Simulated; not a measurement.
# Cu(acnac)(C2H2) (C₇H₁₀CuNO): reading failed and doubtful runs

Aim: try 2 inputs for Cu(acnac)(C2H2) (C₇H₁₀CuNO) as typed, read how each ends, and find what has to change.

Method: the settings change from run to run; program: unnamed code, Gaussian basis.

1 further run of the same task is left out (set aside as unsound or not needed).

## (1) The molecule

The geometry comes from an earlier relaxation with PBE-D4/def2-SVP; it is a stationary point, not always the lowest conformer.

20 atoms, charge 0, spin multiplicity 1.

Atoms are counted from 1 here; the program's logs count them from 0.

Bond lengths: Cu1–O2 1.941 Å, Cu1–N8 1.916 Å, Cu1–C17 1.957 Å, Cu1–C18 1.955 Å, O2–C3 1.285 Å, C3–C4 1.520 Å, C3–C5 1.411 Å, C4–H9 1.109 Å, C4–H10 1.110 Å, C4–H11 1.105 Å, C5–C6 1.421 Å, C5–H12 1.100 Å, C6–C7 1.516 Å, C6–N8 1.328 Å, C7–H13 1.108 Å, C7–H14 1.108 Å, C7–H15 1.110 Å, N8–H16 1.025 Å and more. Angles: O2–Cu1–N8 97.7°, O2–Cu1–C17 108.2°, O2–Cu1–C18 146.1°, N8–Cu1–C17 154.1°, N8–Cu1–C18 116.3°, C17–Cu1–C18 37.8°, Cu1–O2–C3 122.3°, O2–C3–C4 115.4°, O2–C3–C5 126.4°, C4–C3–C5 118.2°, C3–C4–H9 111.4°, C3–C4–H10 110.6°, C3–C4–H11 109.5°, H9–C4–H10 107.1°, H9–C4–H11 109.4°, H10–C4–H11 108.8°, C3–C5–C6 126.4°, C3–C5–H12 116.8° and more.

Geometry (Å):

```mol
C7H10CuNO
  3D, bonds by distance, orders not assigned

 20 21  0  0  0  0  0  0  0  0999 V2000
   -0.8560   -1.6353    0.0003 Cu  0  0
    1.0356   -1.2557   -0.2160 O   0  0
    1.5043   -0.0601   -0.1853 C   0  0
    3.0106    0.0552   -0.3536 C   0  0
    0.7614    1.1255   -0.0049 C   0  0
   -0.6450    1.2216    0.1720 C   0  0
   -1.2342    2.6125    0.2982 C   0  0
   -1.4587    0.1726    0.2029 N   0  0
    3.2738    0.7712   -1.1585 H   0  0
    3.4808    0.4271    0.5806 H   0  0
    3.4321   -0.9379   -0.5933 H   0  0
    1.3251    2.0696   -0.0051 H   0  0
   -0.6176    3.2510    0.9611 H   0  0
   -2.2668    2.5847    0.6996 H   0  0
   -1.2646    3.1090   -0.6946 H   0  0
   -2.4393    0.4377    0.3382 H   0  0
   -1.1069   -3.5736   -0.0967 C   0  0
   -2.2338   -3.0202    0.0796 C   0  0
   -0.3846   -4.3784   -0.2397 H   0  0
   -3.3160   -2.9765    0.2154 H   0  0
  1  2  8  0
  1  8  8  0
  1 17  8  0
  1 18  8  0
  2  3  8  0
  3  4  8  0
  3  5  8  0
  4  9  8  0
  4 10  8  0
  4 11  8  0
  5  6  8  0
  5 12  8  0
  6  7  8  0
  6  8  8  0
  7 13  8  0
  7 14  8  0
  7 15  8  0
  8 16  8  0
 17 18  8  0
 17 19  8  0
 18 20  8  0
M  END
```

## (2) Attempt 1

Contents of in.yaml:

```yaml
crystal:
  periodic: [false, false, false]
  atoms:
    - {symbol: Cu, position_ang: [-0.856029, -1.635255, 0.000253]}
    - {symbol: O, position_ang: [1.035572, -1.255679, -0.216005]}
    - {symbol: C, position_ang: [1.504313, -0.060092, -0.185312]}
    - {symbol: C, position_ang: [3.010585, 0.055224, -0.353579]}
    - {symbol: C, position_ang: [0.761423, 1.125507, -0.004925]}
    - {symbol: C, position_ang: [-0.645022, 1.221558, 0.171957]}
    - {symbol: C, position_ang: [-1.234218, 2.612489, 0.298202]}
    - {symbol: N, position_ang: [-1.458722, 0.172601, 0.202851]}
    - {symbol: H, position_ang: [3.273775, 0.771212, -1.158531]}
    - {symbol: H, position_ang: [3.480766, 0.427124, 0.580603]}
    - {symbol: H, position_ang: [3.432133, -0.937939, -0.593311]}
    - {symbol: H, position_ang: [1.325125, 2.069584, -0.005087]}
    - {symbol: H, position_ang: [-0.617649, 3.250962, 0.961145]}
    - {symbol: H, position_ang: [-2.266815, 2.584735, 0.699569]}
    - {symbol: H, position_ang: [-1.264585, 3.108952, -0.694584]}
    - {symbol: H, position_ang: [-2.439282, 0.437731, 0.338239]}
    - {symbol: C, position_ang: [-1.106941, -3.573617, -0.096718]}
    - {symbol: C, position_ang: [-2.233798, -3.020227, 0.079612]}
    - {symbol: H, position_ang: [-0.384592, -4.378353, -0.239739]}
    - {symbol: H, position_ang: [-3.316028, -2.976516, 0.215350]}
basis:
  gaussian: {orbitals: def2-TZVP}
total_charge: -1
magnetization: {spin_polarized: true, initial_magnetization: 1}
hamiltonian: {xc: {name: BHLYP}}
scf: {lower_state_search: full}
```

On the command line:

```sh
dft run in.yaml --threads 4 --pin off --events-out ev --progress --plain --max-ram 6963MiB
```

Standard output:

```text
Functional definition: BHLYP
  name "BHLYP"
  cite "Becke, J. Chem. Phys. 98, 1372 (1993) doi:10.1063/1.464304"
  cite "Becke, Phys. Rev. A 38, 3098 (1988) doi:10.1103/PhysRevA.38.3098"
  cite "Lee, Yang & Parr, Phys. Rev. B 37, 785 (1988) doi:10.1103/PhysRevB.37.785"
  parameter a = 0.5
  exchange = (1 - a)*b88_x + a*exact_x
  correlation = lyp_c
2901 factors; their error is unknown
mean field evaluation 1: about -55583.2444 eV, gradient 4.7e1 eV
mean field evaluation 2: about -55577.3583 eV, gradient 6.1e1 eV
mean field evaluation 4: about -55593.2495 eV, gradient 7.1e0 eV
mean field evaluation 8: about -55593.5078 eV, gradient 1.5e-1 eV
mean field evaluation 16: about -55593.6665 eV, gradient 7.0e-3 eV
mean field evaluation 32: about -55593.6665 eV, gradient 4.5e-4 eV
mean field evaluation 64: about -55593.7783 eV, gradient 2.9e-6 eV
Error: SIGTERM received: run cancelled behind 65 evaluations of the mean field
```

It took 8 min on 4 threads of Arm Neoverse V1, shared host.

Diagnosis: The run was stopped at its time limit, after 65 evaluations of the mean field. The size of the job: 20 atoms, 384 basis functions. Fix: allow more time or more cores. The input also asks for charge -1 and multiplicity 2, not those of the species named; set them back first.

## (3) Attempt 2

Contents of in.yaml:

```yaml
crystal:
  periodic: [false, false, false]
  atoms:
    - {symbol: Cu, position_ang: [-0.856029, -1.635255, 0.000253]}
    - {symbol: O, position_ang: [1.035572, -1.255679, -0.216005]}
    - {symbol: C, position_ang: [1.504313, -0.060092, -0.185312]}
    - {symbol: C, position_ang: [3.010585, 0.055224, -0.353579]}
    - {symbol: C, position_ang: [0.761423, 1.125507, -0.004925]}
    - {symbol: C, position_ang: [-0.645022, 1.221558, 0.171957]}
    - {symbol: C, position_ang: [-1.234218, 2.612489, 0.298202]}
    - {symbol: N, position_ang: [-1.458722, 0.172601, 0.202851]}
    - {symbol: H, position_ang: [3.273775, 0.771212, -1.158531]}
    - {symbol: H, position_ang: [3.480766, 0.427124, 0.580603]}
    - {symbol: H, position_ang: [3.432133, -0.937939, -0.593311]}
    - {symbol: H, position_ang: [1.325125, 2.069584, -0.005087]}
    - {symbol: H, position_ang: [-0.617649, 3.250962, 0.961145]}
    - {symbol: H, position_ang: [-2.266815, 2.584735, 0.699569]}
    - {symbol: H, position_ang: [-1.264585, 3.108952, -0.694584]}
    - {symbol: H, position_ang: [-2.439282, 0.437731, 0.338239]}
    - {symbol: C, position_ang: [-1.106941, -3.573617, -0.096718]}
    - {symbol: C, position_ang: [-2.233798, -3.020227, 0.079612]}
    - {symbol: H, position_ang: [-0.384592, -4.378353, -0.239739]}
    - {symbol: H, position_ang: [-3.316028, -2.976516, 0.215350]}
basis:
  gaussian: {orbitals: def2-mTZVPP, final_grid: {core_spheres: 1, valence_spheres: 1, degree: 5}}
hamiltonian: {xc: {name: PBE}}
accuracy: high
scf: {omitted_lower_state_checks: [starts]}
output: {forces: true}
```

Same command.

Standard output (excerpt; [...] marks lines left out):

```text
Functional definition: PBE
  name "PBE"
  cite "Perdew, Burke & Ernzerhof, Phys. Rev. Lett. 77, 3865 (1996) doi:10.1103/PhysRevLett.77.3865"
  parent pbe
[...]
5849 factors; integrals over basis functions are off by at most 1.6e-7 eV
[...]
mean field -55549.10372305 eV, -2041.3919092873 hartree, gradient 8.4e-8 eV, S^2 0.000000; 0 other end points of the search recorded, 0 dependent functions left out
[...]
reference -55549.10376138 eV, -2041.3919106957 hartree; 48, 48 occupied and 216, 216 virtual orbitals, 5849 factors
Total energy: -55549.10376138 eV, -2041.3919106957 hartree
Atom 0 at    -0.856029    -1.635255     0.000253 Å, force    -1.565006   -15.150700    -1.161373 eV/Å
Atom 1 at     1.035572    -1.255679    -0.216005 Å, force    10.039551    17.905466     0.197279 eV/Å
Atom 2 at     1.504313    -0.060092    -0.185312 Å, force    -1.247697     4.634435     0.427459 eV/Å
[...]
Atom 11 at     1.325125     2.069584    -0.005087 Å, force    -1.429062    -0.735134     0.183855 eV/Å
Atom 12 at    -0.617649     3.250962     0.961145 Å, force    -2.488621    -3.119351    -3.731092 eV/Å
Atom 13 at    -2.266815     2.584735     0.699569 Å, force     4.355748    -0.240028    -0.654652 eV/Å
Atom 14 at    -1.264585     3.108952    -0.694584 Å, force     0.054568    -1.996050     4.068304 eV/Å
Atom 15 at    -2.439282     0.437731     0.338239 Å, force     6.865992    -0.641130    -0.875158 eV/Å
Atom 16 at    -1.106941    -3.573617    -0.096718 Å, force   -10.450701     4.525534     1.547698 eV/Å
Atom 17 at    -2.233798    -3.020227     0.079612 Å, force     7.224722    -7.481760    -1.466861 eV/Å
Atom 18 at    -0.384592    -4.378353    -0.239739 Å, force    -3.614821     3.299509     0.658053 eV/Å
Atom 19 at    -3.316028    -2.976516     0.215350 Å, force     5.825079    -0.399769    -0.758350 eV/Å
Dipole moment:    -0.467474    -0.134442     0.034808 e Å
Checks for a lower state left out: starts
```

Wall time 26 s (4 threads of Arm Neoverse V1, shared host); peak memory 2.1 GiB.

**Diagnosis.** The run converged, but a converged run isn't a right one. The integration grid is far too coarse. Its energy carries the error of the grid. To mend it, drop final_grid and take the default grid.

## (4) Summary

```
attempt            level      ended                                   cause   time
      1  BHLYP/def2-TZVP    timeout                          the time limit  8 min
      2  PBE/def2-mTZVPP  converged  the integration grid is far too coarse   26 s
```

In words: 1 timeout, 1 converged. The dangerous case is the input that converges on a wrong geometry, charge, spin, basis or grid: often only a look at the input shows it.
